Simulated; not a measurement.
# Cl2HSSi radical: a few dozen steps of dynamics

What does Cl2HSSi radical do in its first 40 fs with a Langevin thermostat, with the temperature set to 700 K?

Method: r2SCAN/6-31G*; program: unnamed code, Gaussian basis.

## Step 1: Structure used throughout

The geometry comes from an earlier relaxation with PBE0-D4 in a triple-zeta def2 set; it is a stationary point.

SMILES `S[Si](Cl)Cl`, 5 atoms, charge 0, spin multiplicity 2.

Atoms are counted from 1 here; the program's logs count them from 0.

Bond lengths: S1–Si2 2.127 Å, S1–H5 1.345 Å, Si2–Cl3 2.048 Å, Si2–Cl4 2.057 Å. Angles: Si2–S1–H5 92.6°, S1–Si2–Cl3 105.5°, S1–Si2–Cl4 112.2°, Cl3–Si2–Cl4 109.7°.

## Step 2: The run

File in.yaml:

```yaml
crystal:
  periodic: [false, false, false]
  atoms:
    - {symbol: S, position_ang: [0.529927, 1.189199, -0.870330]}
    - {symbol: Si, position_ang: [0.122764, -0.257641, 0.634865]}
    - {symbol: Cl, position_ang: [1.681486, -1.583783, 0.554952]}
    - {symbol: Cl, position_ang: [-1.648286, -1.248384, 0.299611]}
    - {symbol: H, position_ang: [-0.635992, 1.826909, -0.660497]}
basis:
  gaussian: {orbitals: "6-31G*"}
magnetization: {spin_polarized: false, initial_magnetization: 1}
hamiltonian: {xc: {name: r2SCAN}}
md: {timestep: 2 fs, n_steps: 20, ensemble: nvt_langevin, temperature: 700, initial_velocities: maxwell_boltzmann, friction: 0.01, seed: 56}
```

Launch:

```console
dft run in.yaml --threads 4 --pin off --events-out ev --progress --plain --max-ram 10444MiB
```

Log, shortened:

```text
Functional definition: r2SCAN
  name "r2SCAN"
  cite "Furness, Kaplan, Ning, Perdew & Sun, J. Phys. Chem. Lett. 11, 8208 (2020) doi:10.1021/acs.jpclett.0c02405"
  cite "Furness, Kaplan, Ning, Perdew & Sun, J. Phys. Chem. Lett. 11, 9248 (2020) doi:10.1021/acs.jpclett.0c03077"
  parent r2scan
[...]
910 factors; their error is unknown
[...]
mean field -43771.94780063 eV, -1608.5894119812 hartree, gradient 2.3e-5 eV, S^2 0.750000; 0 other end points of the search recorded, 0 dependent functions left out
[...]
reference -43771.94781037 eV, -1608.5894123391 hartree; 33, 32 occupied and 45, 46 virtual orbitals, 910 factors
md step     0: t =     0.00 fs  T =   560.0 K  F+E_penalty+E_count = -43771.94780063 eV  E_kin = 0.361928 eV  (35 SCF iters)
[...]
md step     5: t =    10.00 fs  T =   310.1 K  F+E_penalty+E_count = -43771.72362365 eV  E_kin = 0.200441 eV  (31 SCF iters)
[...]
md step    10: t =    20.00 fs  T =   187.8 K  F+E_penalty+E_count = -43771.73475745 eV  E_kin = 0.121355 eV  (32 SCF iters)
[...]
md step    15: t =    30.00 fs  T =   642.0 K  F+E_penalty+E_count = -43771.87903648 eV  E_kin = 0.414942 eV  (32 SCF iters)
[...]
md step    19: t =    38.00 fs  T =   452.7 K  F+E_penalty+E_count = -43771.76262501 eV  E_kin = 0.292598 eV  (31 SCF iters)
[...]
md step    20: t =    40.00 fs  T =   342.1 K  F+E_penalty+E_count = -43771.71514068 eV  E_kin = 0.221106 eV  (37 SCF iters)
Total energy: -43771.71515047 eV, -1608.5808622456 hartree
Atom 0 at     0.521204     1.337527    -0.890945 Å, force     0.337846    -0.756456     0.109795 eV/Å
Atom 1 at     0.132384    -0.208480     0.615696 Å, force    -2.329718     0.738979    -0.415566 eV/Å
Atom 2 at     1.591814    -1.524643     0.452464 Å, force     1.536884    -1.013639    -0.142830 eV/Å
Atom 3 at    -1.649870    -1.431834     0.306829 Å, force     0.839707     0.931957     0.152904 eV/Å
Atom 4 at    -0.355069     2.273958    -0.519741 Å, force    -0.384720     0.099159     0.295697 eV/Å
Dipole moment:     0.047160     0.397070     0.163646 e Å
```

Run time: 57 s. Hardware: 4 threads of Arm Neoverse V1, shared host.

## Step 3: The trajectory

Step by step, with energies from the first frame:

| time (fs) | T (K) | potential (meV) | Si2–Cl4 (Å) |
| --- | --- | --- | --- |
| 0.0 | 560 | 0.0 | 2.057 |
| 2.0 | 545 | 14.1 | 2.031 |
| 4.0 | 541 | 45.7 | 2.007 |
| 6.0 | 522 | 100.0 | 1.985 |
| 8.0 | 404 | 176.5 | 1.968 |
| 10.0 | 310 | 224.2 | 1.954 |
| 12.0 | 269 | 254.0 | 1.945 |
| 14.0 | 185 | 264.1 | 1.944 |
| 16.0 | 306 | 256.8 | 1.947 |
| 18.0 | 254 | 238.6 | 1.956 |
| 20.0 | 188 | 213.0 | 1.968 |
| 22.0 | 273 | 183.2 | 1.983 |
| 24.0 | 348 | 148.2 | 2.002 |
| 26.0 | 378 | 116.7 | 2.022 |
| 28.0 | 440 | 88.5 | 2.045 |
| 30.0 | 642 | 68.8 | 2.073 |
| 32.0 | 629 | 66.5 | 2.103 |
| 34.0 | 491 | 81.2 | 2.128 |
| 36.0 | 503 | 124.7 | 2.149 |
| 38.0 | 453 | 185.2 | 2.167 |
| 40.0 | 342 | 232.7 | 2.184 |

Positions (Å) and forces (eV/Å) at 40.0 fs:

```xyz
5

S     0.521    1.338   -0.891    0.338   -0.756    0.110
Si    0.132   -0.208    0.616   -2.330    0.739   -0.416
Cl    1.592   -1.525    0.452    1.537   -1.014   -0.143
Cl   -1.650   -1.432    0.307    0.840    0.932    0.153
H    -0.355    2.274   -0.520   -0.385    0.099    0.296
```

## Step 4: Summary of results

| quantity | value |
| --- | --- |
| length | 20 steps of 2.0 fs |
| temperature, first and last frame | 560, 342 K |
| temperature, second half | mean 426 K, from 188 to 642 K |
| swing of the potential | 264 meV |
| range of Si2–Cl4 | 1.944 to 2.184 Å |

In words: From 560 K at the start the temperature swings between 185 and 642 K: with 5 atoms it has no steady value yet; starting near a minimum, about half of the kinetic energy flows into the potential. The first value differs from the one set because the log counts other degrees of freedom than the draw of velocities did. Si2–Cl4 swings most, by 0.24 Å; no bond breaks. A run of 40 fs gives no averages.
